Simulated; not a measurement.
# PrCrSb3: a trial structure relaxed, part 2 of 2

Aim: relax a trial structure of PrCrSb3 and see where it ends.

DFT PBE, scalar-relativistic, plane waves, PAW; 4f electrons in the core of a trivalent norm-conserving potential.

## (5) Changing settings: mixing.algorithm anderson, mixing.beta 0.9, mixing.ndim 16, dr2_threshold 1.0e-11

Input file input.yaml:

```yaml
crystal:
  lattice:
    - [5.1905093264, 0.0, 0.0]
    - [0.0, 5.1905093264, 0.0]
    - [0.0, 0.0, 5.1905093264]
  atoms:
    - { symbol: Pr, position: [0.0, 0.0, 0.0], spin: 0.25 }
    - { symbol: Cr, position: [0.5, 0.5, 0.5], spin: 2.88 }
    - { symbol: Sb, position: [0.0, 0.5, 0.5] }
    - { symbol: Sb, position: [0.5, 0.0, 0.5] }
    - { symbol: Sb, position: [0.5, 0.5, 0.0] }
basis:
  ecutwfc: 660
kpoints:
  mp_grid: { grid: [8, 8, 8] }
hamiltonian:
  xc: pbe
  pseudopotentials:
    kind: paw
    paw: { Pr: "pseudopotentials/pbe/nc/lanthanide_3plus/Pr.nc.paw" }
scf:
  occupations: { method: gaussian, width: 0.1 }
  mixing: { algorithm: anderson, beta: 0.9, ndim: 16 }
  convergence: { dr2_threshold: 1.0e-11 }
output:
  forces: true
  eigenvalues: true
  stress: true
magnetization:
  spin_polarized: true
```

Command:

```bash
dft run input.yaml --threads 1 --pin off --max-ram 2560MiB --backend cpu --events-out ev --progress --plain --runs-dir out
```

The program printed:

```text
Warning: RAYON_NUM_THREADS=1 ignored (pool sized by the plan → 1); use --threads N
Pr: read from a norm-conserving record beside PAW files; such a site has no one-centre terms, and under a hybrid no exact exchange with its core (scaled_semilocal), whatever hamiltonian.pseudopotentials.frozen_core_exchange says
Engine: dft, aarch64-unknown-linux-gnu
Pseudopotentials: kind: paw
Pseudopotential: Pr, nc, valence charge 11, recommended cutoff 653.07327 eV (normal), <dir>
Pseudopotential: Cr, paw, valence charge 14, recommended cutoff 420 eV (normal), Cr.paw
Pseudopotential: Sb, paw, valence charge 15, recommended cutoff 420 eV (normal), Sb.paw
Functional definition: PBE
  parameter kappa = 0.804
  parameter beta = 0.06672455060314922
  exchange = pbe_x(kappa = kappa, mu = beta*pi^2/3)
  correlation = pbe_c(beta = beta)
Crystal: 5 atoms, lattice volume = 139.840 Å³
Basis set: ecut = 660 eV, 5449 PW (Γ), exchange–correlation on 90×90×90 points (8 copies of the dense FFT grid, shifted against one another)
Bands: 44, of which v1, the nominal top of the filled ones, is band 35 counted from 1 (34 counted from 0)
Symmetry: 48 space group operations
Space group: Pm-3m (ITA 221), of the structure as read, at distance tolerance 5.2e-5 Å
Magnetic group: BNS 221.92 (UNI 1594), of the structure as read, at distance tolerance 5.2e-5 Å
k-points: 35 of 512
Non-local potential: Pr, projectors of the file, l = 0: 2, l = 1: 2, l = 2: 2, l = 3: 1
Non-local potential: Cr, projectors of the file, l = 0: 3, l = 1: 2, l = 2: 3, l = 3: 1
Non-local potential: Sb, projectors of the file, l = 0: 2, l = 1: 2, l = 2: 2, l = 3: 2
PAW form: soft (Blöchl's): semilocal exchange-correlation on the pseudo side does not see the compensation charge
PAW one-centre angular grid: Cr, 590 points (default); XC on 64 Gauss nodes
PAW one-centre angular grid: Sb, 590 points (default); XC on 64 Gauss nodes
Initial density: superposition of atomic densities (chi_scale 0.1, normalization cell, long waves kept (reshape's long-wave potential 0.00 eV rms))
Starting moments: Σ|m| = 3.13 μB on 2 of 5 sites
Initial wavefunctions: pseudopotential atomic-orbital guess
Functional: x = pbe(κ = 0.804, μ = 0.2195149727645171), c = pbe(β = 0.06672455060314922)
SCF iter   1: F=—  HF=-23834.835400 eV  |F-HF|=—  |Δ(HF+E_count)|=         —  Δρ=4.26e-2 (↑4.26e-2 ↓2.41e-2)  dr2=6.80e0  dr2_m=1.80e-1  M=2.711 μB ∫|m|=2.886 μB  β_m=1.00  ethr=3.10e-3  ⟨swp⟩=7.6  Hψ=12118  notcnv=0
Mixer restart at iter 1: flushing history
preconditioner: auto → Kerker (q_TF=auto, 2.431 Å⁻¹)  [metal: Δε(μ)=0.018 eV  Ē_g=5.669 eV  σ=0.100 eV  W_gap=0.10  n_scr=32 (ndim 16)  ℏωp=15.4 eV  f_vac=0.000  D(μ)=5.34/eV (n_scr^D=32)]
spin=Collinear: Kerker preconditioning applied to the charge; magnetization (m = ρ↑ − ρ↓) channel mixes plain (no charge-response kernel on spin).
SCF iter   2: F=—  HF=-23834.091756 eV  |F-HF|=—  |Δ(HF+E_count)|=   7.44e-1  Δρ=4.87e-2 (↑4.87e-2 ↓1.32e-2)  dr2=1.63e0  dr2_m=9.24e-1  M=3.272 μB ∫|m|=3.471 μB  β_m=1.00  ethr=3.10e-3  ⟨swp⟩=3.8  Hψ=7793  notcnv=0  defer=177  κ⁻¹=1.0e0(r=1)
SCF iter   3: F=—  HF=-23833.731986 eV  |F-HF|=—  |Δ(HF+E_count)|=   3.60e-1  Δρ=5.90e-3 (↑5.90e-3 ↓2.72e-3)  dr2=4.89e-2  dr2_m=1.56e-2  M=2.935 μB ∫|m|=3.170 μB  β_m=1.00  ethr=2.32e-3  ⟨swp⟩=3.7  Hψ=7216  notcnv=0  defer=154  κ⁻¹=1.8e-1(r=2)
SCF iter   4: F=—  HF=-23833.718962 eV  |F-HF|=—  |Δ(HF+E_count)|=   1.30e-2  Δρ=7.08e-3 (↑7.08e-3 ↓1.21e-3)  dr2=9.64e-2  dr2_m=1.27e-2  M=3.058 μB ∫|m|=3.299 μB  β_m=1.00  ethr=6.98e-5  ⟨swp⟩=2.5  Hψ=6555  notcnv=0  defer=157  κ⁻¹=2.8e-3(r=3)
SCF iter   5: F=—  HF=-23833.752830 eV  |F-HF|=—  |Δ(HF+E_count)|=   3.39e-2  Δρ=5.86e-3 (↑5.86e-3 ↓8.35e-4)  dr2=7.05e-2  dr2_m=9.19e-3  M=3.064 μB ∫|m|=3.312 μB  β_m=1.00  ethr=6.98e-5  ⟨swp⟩=2.0  Hψ=3820  notcnv=0  defer=157  κ⁻¹=4.5e-5(r=4)
SCF iter   6: F=—  HF=-23833.790190 eV  |F-HF|=—  |Δ(HF+E_count)|=   3.74e-2  Δρ=3.19e-3 (↑3.19e-3 ↓5.49e-4)  dr2=2.20e-2  dr2_m=2.82e-3  M=3.072 μB ∫|m|=3.331 μB  β_m=1.00  ethr=6.98e-5  ⟨swp⟩=2.1  Hψ=5483  notcnv=0  defer=156  κ⁻¹=1.2e-5(r=5)
SCF iter   7: F=—  HF=-23833.806137 eV  |F-HF|=—  |Δ(HF+E_count)|=   1.59e-2  Δρ=4.56e-4 (↑4.56e-4 ↓1.10e-4)  dr2=4.82e-4  dr2_m=6.91e-5  M=3.092 μB ∫|m|=3.369 μB  β_m=1.00  ethr=3.14e-5  ⟨swp⟩=2.6  Hψ=6481  notcnv=0  defer=152  κ⁻¹=3.3e-6(r=6)
SCF iter   8: F=—  HF=-23833.807136 eV  |F-HF|=—  |Δ(HF+E_count)|=   9.99e-4  Δρ=4.52e-5 (↑4.00e-5 ↓4.52e-5)  dr2=7.79e-6  dr2_m=9.54e-7  M=3.089 μB ∫|m|=3.361 μB  β_m=1.00  ethr=6.88e-7  ⟨swp⟩=2.4  Hψ=5768  notcnv=0  defer=152  κ⁻¹=1.1e-6(r=7)
SCF iter   9: F=—  HF=-23833.807159 eV  |F-HF|=—  |Δ(HF+E_count)|=   2.28e-5  Δρ=8.55e-5 (↑8.55e-5 ↓3.08e-5)  dr2=1.37e-5  dr2_m=1.11e-6  M=3.087 μB ∫|m|=3.359 μB  β_m=1.00  ethr=1.11e-8  ⟨swp⟩=2.1  Hψ=5559  notcnv=0  defer=152  κ⁻¹=7.3e-8(r=8)
SCF iter  10: F=—  HF=-23833.807148 eV  |F-HF|=—  |Δ(HF+E_count)|=   1.08e-5  Δρ=5.69e-5 (↑5.69e-5 ↓8.13e-6)  dr2=6.75e-6  dr2_m=8.19e-7  M=3.087 μB ∫|m|=3.359 μB  β_m=1.00  ethr=1.11e-8  ⟨swp⟩=2.8  Hψ=5758  notcnv=0  defer=152  κ⁻¹=3.0e-8(r=9)
SCF iter  11: F=—  HF=-23833.807155 eV  |F-HF|=—  |Δ(HF+E_count)|=   6.96e-6  Δρ=1.43e-5 (↑1.43e-5 ↓3.27e-6)  dr2=4.22e-7  dr2_m=4.39e-8  M=3.088 μB ∫|m|=3.360 μB  β_m=1.00  ethr=9.64e-9  ⟨swp⟩=2.2  Hψ=5564  notcnv=0  defer=152  κ⁻¹=1.8e-9(r=10)
SCF iter  12: F=—  HF=-23833.807155 eV  |F-HF|=—  |Δ(HF+E_count)|=   2.10e-9  Δρ=4.81e-6 (↑4.81e-6 ↓9.06e-7)  dr2=2.48e-8  dr2_m=8.49e-9  M=3.088 μB ∫|m|=3.360 μB  β_m=1.00  ethr=6.02e-10  ⟨swp⟩=2.0  Hψ=3628  notcnv=0  defer=152  κ⁻¹=1.5e-10(r=11)
SCF iter  13: F=—  HF=-23833.807155 eV  |F-HF|=—  |Δ(HF+E_count)|=   6.32e-9  Δρ=7.34e-7 (↑7.34e-7 ↓1.74e-7)  dr2=2.07e-9  dr2_m=1.56e-10  M=3.088 μB ∫|m|=3.360 μB  β_m=1.00  ethr=3.54e-11  ⟨swp⟩=2.4  Hψ=5590  notcnv=0  defer=152  κ⁻¹=8.0e-12(r=12)
SCF iter  14: F=—  HF=-23833.807155 eV  |F-HF|=—  |Δ(HF+E_count)|=   4.92e-9  Δρ=5.93e-7 (↑5.93e-7 ↓1.05e-7)  dr2=5.84e-10  dr2_m=8.97e-11  M=3.088 μB ∫|m|=3.360 μB  β_m=1.00  ethr=2.95e-12  ⟨swp⟩=2.2  Hψ=3964  notcnv=0  defer=152  κ⁻¹=6.9e-13(r=13)
SCF iter  15: F=—  HF=-23833.807155 eV  |F-HF|=—  |Δ(HF+E_count)|=  1.09e-10  Δρ=1.50e-7 (↑1.50e-7 ↓5.20e-8)  dr2=5.66e-11  dr2_m=3.26e-12  M=3.088 μB ∫|m|=3.360 μB  β_m=1.00  ethr=1.00e-12  ⟨swp⟩=2.3  Hψ=5576  notcnv=0  defer=152  κ⁻¹=4.9e-14(r=14)
SCF iter  16: F=—  HF=-23833.807155 eV  |F-HF|=—  |Δ(HF+E_count)|=  2.18e-11  Δρ=9.18e-9 (↑9.18e-9 ↓4.75e-9)  dr2=5.92e-14  dr2_m=4.47e-14  M=3.088 μB ∫|m|=3.360 μB  β_m=1.00  ethr=1.00e-12  ⟨swp⟩=1.9  Hψ=3363  notcnv=0  defer=152  κ⁻¹=6.2e-14(r=14)
SCF iter  17: F=-23833.807155 eV  HF=-23833.807155 eV  |F-HF|=7.28e-12  |Δ(HF+E_count)|=    0.00e0  Δρ=5.55e-9 (↑5.55e-9 ↓3.59e-9)  dr2=2.03e-13  dr2_m=1.38e-15  M=3.088 μB ∫|m|=3.360 μB  ethr=1.00e-12  ⟨swp⟩=11.2  Hψ=14218  notcnv=0
SCF 1 converged in 17 iterations: F = -23833.807155 eV  dr2 = 2.03e-13
this state was not tested for a lower state beside it, because the mixer in use, unlike msr1, does not test its closes by its own steps (another_mixer; see scf.mixing.algorithm and scf.lower_state_search)
SCF converged after 17 iterations
Magnetization: 3.0876 μB (36.5438 up, 33.4562 down)
Absolute magnetization: 3.3663 μB (∫|ρ↑−ρ↓|, with the PAW one-centre terms)
Spin contamination: 0.2265 ħ² per cell (⟨S²⟩ above its minimum at these occupations)
Per-site moments (μB) at R_I (Å): [(0.19259647206291858, 1.513975791285152), (2.5583851129020285, 1.0705425485700002), (-0.012575394129922056, 1.0705425485700002), (-0.012575394129921246, 1.0705425485700002), (-0.012575394129921235, 1.0705425485700002)]
Free energy (F): -23833.807155 eV
Harris-Foulkes:  -23833.807155 eV  (|F-HF|=7.28e-12)
Internal energy: -23833.783699 eV  (E = F + TS)
E sigma→0 (E₀):  -23833.795427 eV
Entropy (-TS):   -0.023456 eV (-4.691 meV/atom)
Fermi energy:    10.942794 eV
--- Per-component energies (eV) ---
  E_band       = -784.804185
  E_kinetic    = 1196.873002
  E_local      = -7647.616048  (includes V_loc(G=0)·N_el)
  E_nonlocal   = 1234.426475
  E_hartree    = 3401.659278
  E_xc         = -786.521480
  E_vxc        = -639.014300  (∫ρ·V_xc dr)
  E_paw        = -14927.385248  (= ΣΔE_a)
  E_vpaw       = -1732.791854  (= ΣTr[D̂ρ^β])
  E_aug_tail   = 0.000013  (compensation charges beyond the density's cutoff)
  E_ewald      = -6305.219690
  E_smearing   = -0.023456  (= −TS)
  E_closure    = 0.000000  (closes the sum)
  Σ components = -23833.807155   (vs F -23833.807155, Δ=0.00e0)
--- Forces (eV/Å), atoms counted from 1 ---
  atom   1  Pr    -0.00000000     0.00000000     0.00000000
  atom   2  Cr     0.00000000    -0.00000000    -0.00000000
  atom   3  Sb     0.00000000    -0.00000000     0.00000000
  atom   4  Sb    -0.00000000    -0.00000000     0.00000000
  atom   5  Sb     0.00000000    -0.00000000     0.00000000
  max |Σ_I F_I| component: 1.60e-28 eV/Å
--- Stress (GPa, compression-positive) ---
        0.014924       0.000000      -0.000000
       -0.000000       0.014924       0.000000
        0.000000       0.000000       0.014924
  P = ⅓ Tr σ = 0.0149 GPa (0.149 kbar)
--- Band table (eV; the first three rows and the last of 70) ---
  k-point 0 ↑: bands = ["-61.4058", "-32.8197", "-32.8197", "-32.8197", "-26.7568", "-17.9164", "-17.9164", "-17.9164", "-17.9124", "-17.9124", "-17.9041", "-17.8894", "-17.8843", "-17.8843", "-17.8768", "-17.8768", "-17.8768", "-17.8308", "-17.8308", "-17.8308", "-8.6079", "-8.6079", "-8.6079", "-0.3378", "2.5171", "2.5171", "7.1362", "7.1362", "7.1362", "9.2813", "9.2813", "9.2813", "10.4273", "10.4273", "10.7816", "10.7816", "10.7816", "11.4021", "11.8907", "11.8907", "11.8907", "11.9082", "11.9082", "12.3264"]
  k-point 1 ↑: bands = ["-61.4058", "-32.8202", "-32.8197", "-32.8197", "-26.7568", "-17.9163", "-17.9163", "-17.9162", "-17.9123", "-17.9116", "-17.9029", "-17.8902", "-17.8843", "-17.8836", "-17.8769", "-17.8751", "-17.8751", "-17.8325", "-17.8325", "-17.8308", "-8.6119", "-8.6072", "-8.6072", "-0.2593", "2.4046", "2.5357", "7.1072", "7.1623", "7.1623", "9.1114", "9.1114", "9.2918", "9.9116", "10.4134", "10.7245", "10.7245", "10.8493", "11.4424", "11.7968", "11.8789", "12.1035", "12.1035", "12.4098", "12.4098"]
  k-point 2 ↑: bands = ["-61.4057", "-32.8213", "-32.8198", "-32.8198", "-26.7566", "-17.9162", "-17.9162", "-17.9160", "-17.9122", "-17.9094", "-17.9004", "-17.8923", "-17.8843", "-17.8816", "-17.8772", "-17.8701", "-17.8701", "-17.8375", "-17.8375", "-17.8308", "-8.6215", "-8.6057", "-8.6057", "-0.0359", "2.0910", "2.5817", "7.1391", "7.2370", "7.2370", "8.7439", "8.7439", "9.2390", "9.3176", "9.9710", "10.7504", "10.7504", "10.8681", "11.3308", "11.8496", "11.8766", "11.8766", "12.3441", "12.9891", "13.2170"]
  k-point 34 ↓: bands = ["-58.7130", "-30.1773", "-30.1773", "-30.1773", "-26.6764", "-17.9177", "-17.9051", "-17.9051", "-17.9039", "-17.9039", "-17.9039", "-17.8872", "-17.8872", "-17.8872", "-17.8652", "-17.8652", "-17.8652", "-17.8541", "-17.8541", "-17.8541", "-8.5097", "-8.5097", "-8.5097", "1.8003", "1.8003", "1.8003", "5.2834", "7.0431", "7.0431", "7.0431", "9.1354", "9.1354", "11.7423", "12.8106", "12.8106", "12.8106", "12.8149", "12.8149", "12.8408", "12.8408", "12.8408", "13.1883", "13.1883", "13.1883"]
```

Wall time 94 s (1 thread of Arm Neoverse V1, shared host); peak memory 0.91 GiB.

| run | ending | energy change | pressure (GPa) | gap (eV) | abs. moment (μB) | force (eV/Å) | cycles | time |
| --- | --- | --- | --- | --- | --- | --- | --- | --- |
| step 4 | converged | 0 | 0.0 | 0.00 | 3.37 | 0.00 | - | 3.4 min |
| variant | converged | 0.0 meV/atom | 0.0 | 0.00 | 3.37 | 0.00 | 17 | 94 s |

The changed mixing and convergence setting doesn't alter the result here (within 0.5 meV/atom).

## (6) Results

What follows sums up all 2 parts. Changes of volume or cell count from the first structure of part 1.

| quantity | value |
| --- | --- |
| symmetry at the end (tolerance 0.05 Å) | space group Pm-3m (No. 221) |
| conventional cell | a = 5.191 Å, b = 5.191 Å, c = 5.191 Å, α = 90.00°, β = 90.00°, γ = 90.00° |
| volume | 27.97 Å³/atom |
| energy over the elements | 0.00 eV/atom |
| gap on the mesh | none (metal) |
| total moment | 3.09 μB/cell |

What this shows: The space group Pm-3m (No. 221) is kept, and the volume per atom grows by 29.2 % from the first guess. The formation energy of this structure is too near zero to say whether it is bound against the elements. No finished test with a distortion of lower symmetry is shown, so the end may be a saddle point. Spin-orbit coupling is left out for Pr, Sb. The lanthanide's 4f electrons sit in the core of its potential, so it is trivalent by construction and shows no f bands or moments. Other magnetic orders were not searched.

